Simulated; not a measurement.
# BH₅S₃Si: trial inputs and their diagnosis

3 inputs were typed for BH₅S₃Si. Each is run as it stands; the log then has to tell whether the result can be used.

The runs use an electronic-structure code, Gaussian basis; the settings change from run to run.

### 1 The molecule

The geometry comes from an earlier relaxation with PBE0-D4 in a triple-zeta def2 set; it is a stationary point, not always the lowest conformer.

10 atoms, charge 0, spin multiplicity 1.

Atoms are counted from 1 here; the program's logs count them from 0.

Bond lengths: Si1–B2 2.011 Å, Si1–H6 1.488 Å, Si1–H7 1.487 Å, Si1–H8 1.492 Å, B2–S3 1.792 Å, B2–S4 1.795 Å, S3–H9 1.343 Å, S4–S5 2.064 Å, S5–H10 1.345 Å. Angles: B2–Si1–H6 111.5°, B2–Si1–H7 111.6°, B2–Si1–H8 108.5°, H6–Si1–H7 109.0°, H6–Si1–H8 108.0°, H7–Si1–H8 108.2°, Si1–B2–S3 122.2°, Si1–B2–S4 123.1°, S3–B2–S4 114.7°, B2–S3–H9 96.9°, B2–S4–S5 104.0°, S4–S5–H10 97.2°.

### 2 Attempt 1

The input, in.yaml:

```yaml
crystal:
  periodic: [false, false, false]
  atoms:
    - {symbol: Si, position_ang: [-1.208343, 0.497442, -0.253772]}
    - {symbol: B, position_ang: [0.278206, -0.842516, -0.680193]}
    - {symbol: S, position_ang: [0.340088, -1.845774, -1.923331]}
    - {symbol: S, position_ang: [1.736189, -1.054326, 0.548252]}
    - {symbol: S, position_ang: [1.353869, 0.181154, 2.307250]}
    - {symbol: H, position_ang: [-0.340034, 1.978185, 0.010121]}
    - {symbol: H, position_ang: [-1.699670, 0.426575, 1.296370]}
    - {symbol: H, position_ang: [-1.890265, 0.700433, -1.362104]}
    - {symbol: H, position_ang: [-0.700917, -1.496395, -2.481185]}
    - {symbol: H, position_ang: [2.207219, 1.152239, 1.794886]}
basis:
  gaussian: {orbitals: def2-mTZVPP}
hamiltonian: {xc: {name: wB97M-V}}
scf: {lower_state_search: full}
relax: {f_tol: 0.0001, max_steps: 1}
output: {forces: true}
```

The run is started by

```sh
dft run in.yaml --threads 4 --pin off --events-out ev --progress --plain --max-ram 10444MiB
```

Standard output:

```text
Functional definition: wB97M-V
  name "wB97M-V"
  cite "Mardirossian & Head-Gordon, J. Chem. Phys. 144, 214110 (2016) doi:10.1063/1.4952647"
  cite "Becke, J. Chem. Phys. 107, 8554 (1997) doi:10.1063/1.475007"
  cite "Vydrov & Van Voorhis, J. Chem. Phys. 133, 244103 (2010) doi:10.1063/1.3521275"
  # Of w^i u^j: cxij and so on, Table III.
  parameter omega = 0.3/bohr
  parameter cx = 0.15
  parameter cx01 = 1.007
  parameter cx10 = 0.259
  parameter css00 = 0.443
  parameter css04 = -1.437
  parameter css10 = -4.535
  parameter css20 = -3.390
  parameter css43 = 4.278
  parameter cos00 = 1.000
  parameter cos10 = 1.358
  parameter cos20 = 2.924
  parameter cos21 = -8.812
  parameter cos60 = -1.390
  parameter cos61 = 9.142
  parameter b = 6.0
  parameter c = 0.01
  gx(w, u) = 1 - cx + cx01*u + cx10*w
  gss(w, u) = css00 + css04*u^4 + css10*w + css20*w^2 + css43*w^4*u^3
  gos(w, u) = cos00 + cos10*w + (cos20 + cos21*u)*w^2 + (cos60 + cos61*u)*w^6
  exchange = spin_sum(e_x_unif_sr(omega)*gx(b97_w, b97_u_x)) + cx*exact_x_sr(omega) + exact_x_lr(omega)
  correlation = spin_sum(e_c_pw_mod_same_spin*gss(b97_w, b97_u_same))
      + integral(e_c_pw_mod_opposite_spin*gos(b97_w_opposite, b97_u_opposite)) + vv10(b, c)
1510 factors; integrals over basis functions are off by at most 3.5e-4 eV
495 factors; integrals over basis functions are off by at most 8.4e-7 eV
mean field evaluation 1: about -41137.4504 eV, gradient 1.7e1 eV
mean field evaluation 2: about -41137.4526 eV, gradient 1.7e1 eV
mean field evaluation 4: about -41138.5109 eV, gradient 2.8e0 eV
mean field evaluation 8: about -41138.5398 eV, gradient 5.4e-2 eV
mean field evaluation 16: about -41138.5399 eV, gradient 1.3e-4 eV
mean field -41138.53986195 eV, -1511.8134552227 hartree, gradient 5.0e-5 eV, S^2 0.000000; 0 other end points of the search recorded, 0 dependent functions left out
the calculation of the forces begins
reference -41138.53991353 eV, -1511.8134571183 hartree; 36, 36 occupied and 116, 116 virtual orbitals, 1510 factors
relax step   1: F+E_penalty+E_count = -41138.53986195 eV  Δ(F+E_penalty+E_count) = +0.000e0 eV  max|allowed force component| = 6.700e0 eV/Å  Δτ_max = 0.0000 Å  (30 SCF iters, accepted)
Error: geometry relaxation did not converge after 1 steps: max|allowed force component| = 6.70e0 eV/Å (threshold 1.0e-4). Raise `relax.max_steps` over both its present limit and 1, loosen `relax.f_tol`, or start from a geometry closer to equilibrium. Where this run's directory can be resumed (`checkpoint.write`), a resume goes on for up to `relax.max_steps` more
```

Run time: 6 s. Hardware: 4 threads of Intel Xeon Platinum 8488C, shared host; peak memory 0.67 GiB.

Diagnosis: The run did not converge. The relaxation is allowed too few steps for its threshold. The start was also shaken off the relaxed geometry, so there is far to go. To mend it, raise relax.max_steps.

### 3 Attempt 2

The input, in.yaml:

```yaml
crystal:
  periodic: [false, false, false]
  atoms:
    - {symbol: Si, position_ang: [-0.966672, 0.622929, -0.062521]}
    - {symbol: B, position_ang: [0.335717, -0.760635, -0.403993]}
    - {symbol: S, position_ang: [0.280767, -1.745217, -1.814024]}
    - {symbol: S, position_ang: [1.639091, -1.110280, 0.668172]}
    - {symbol: S, position_ang: [1.365046, 0.141163, 2.180339]}
    - {symbol: H, position_ang: [-0.348714, 1.905437, 0.051350]}
    - {symbol: H, position_ang: [-1.713391, 0.361014, 1.125114]}
    - {symbol: H, position_ang: [-1.881663, 0.668797, -1.164141]}
    - {symbol: H, position_ang: [-0.772599, -1.213905, -2.333859]}
    - {symbol: H, position_ang: [2.142292, 1.081546, 1.756252]}
basis:
  gaussian: {orbitals: pcseg-2, final_grid: {core_spheres: 5, valence_spheres: 4, degree: 11}}
magnetization: {spin_polarized: true, initial_magnetization: 2}
hamiltonian: {xc: {name: HF}}
correlation: {method: mp2, frozen_orbitals: {Si: 9}}
output: {forces: true}
```

The command is unchanged.

Standard output:

```text
Functional definition: HF
  name "HF"
  cite "Fock, Z. Phys. 61, 126 (1930) doi:10.1007/BF01340294"
  parent pbe
  exchange = exact_x
  correlation = 0
Error: "frozen_orbitals" has no count for B
```

It took 0.05 s on 4 threads of Intel Xeon Platinum 8488C, shared host.

What is wrong: Refused before any calculation. Frozen orbitals are typed for one element alone, and the program wants a count for each. It also asks for charge 0 and multiplicity 3, another species or state than the molecule above. Its coordinates are also moved off the relaxed structure (shortest distance 1.29 Å, against 1.34 Å), and have to be restored too. To mend it, leave frozen_orbitals out, or give every element a count that its core really has, and set charge and spin to those of the species named.

### 4 Attempt 3

The input, in.yaml:

```yaml
crystal:
  periodic: [true, true, true]
  atoms:
    - {symbol: Si, position_ang: [-1.006950, 0.648885, -0.065126]}
    - {symbol: B, position_ang: [0.349705, -0.792328, -0.420826]}
    - {symbol: S, position_ang: [0.292465, -1.817934, -1.889608]}
    - {symbol: S, position_ang: [1.707387, -1.156542, 0.696013]}
    - {symbol: S, position_ang: [1.421923, 0.147044, 2.271186]}
    - {symbol: H, position_ang: [-0.363243, 1.984830, 0.053489]}
    - {symbol: H, position_ang: [-1.784782, 0.376056, 1.171994]}
    - {symbol: H, position_ang: [-1.960065, 0.696663, -1.212647]}
    - {symbol: H, position_ang: [-0.804791, -1.264485, -2.431103]}
    - {symbol: H, position_ang: [2.231554, 1.126610, 1.829429]}
basis:
  gaussian: {orbitals: aug-cc-pVDZ}
total_charge: 1
magnetization: {spin_polarized: true, initial_magnetization: 1}
hamiltonian: {xc: {name: SPW92}}
accuracy: high
```

Launched as before.

Standard output:

```text
Error: YAML parse error: error: line 2 column 3: crystal: missing field `lattice` (a structure is typed as `lattice` and `atoms`, a molecule's as `atoms` in Å alone, or read from a run's directory, `checkpoint`)
 --> <input>:2:3
  |
1 | crystal:
2 |   periodic: [true, true, true]
  |   ^ crystal: missing field `lattice` (a structure is typed as `lattice` and `atoms`, a molecule's as `atoms` in Å alone, or read from a run's directory, `checkpoint`)
3 |   atoms:
4 |     - {symbol: Si, position_ang: [-1.006950, 0.648885, -0.065126]}
  |
```

Run time: 0.05 s. Hardware: 4 threads of Intel Xeon Platinum 8488C, shared host.

**Diagnosis.** The program refused the input. The molecule is marked periodic without a cell. It also asks for charge 1 and multiplicity 2, another species or state than the molecule above. Fix: set periodic to false, or give a lattice, and set charge and spin to those of the species named.

### 5 Summary

```csv
attempt,level,ended,cause,time
1,wB97M-V/def2-mTZVPP,not converged,the relaxation is allowed too few steps for its threshold,6 s
2,MP2/pcseg-2,refused,"frozen orbitals are typed for one element alone, and the program wants a count for each",0.05 s
3,SPW92/aug-cc-pVDZ,refused,the molecule is marked periodic without a cell,0.05 s
```

**Reading.** 1 not converged, 2 refused. A refusal costs next to no computing time.
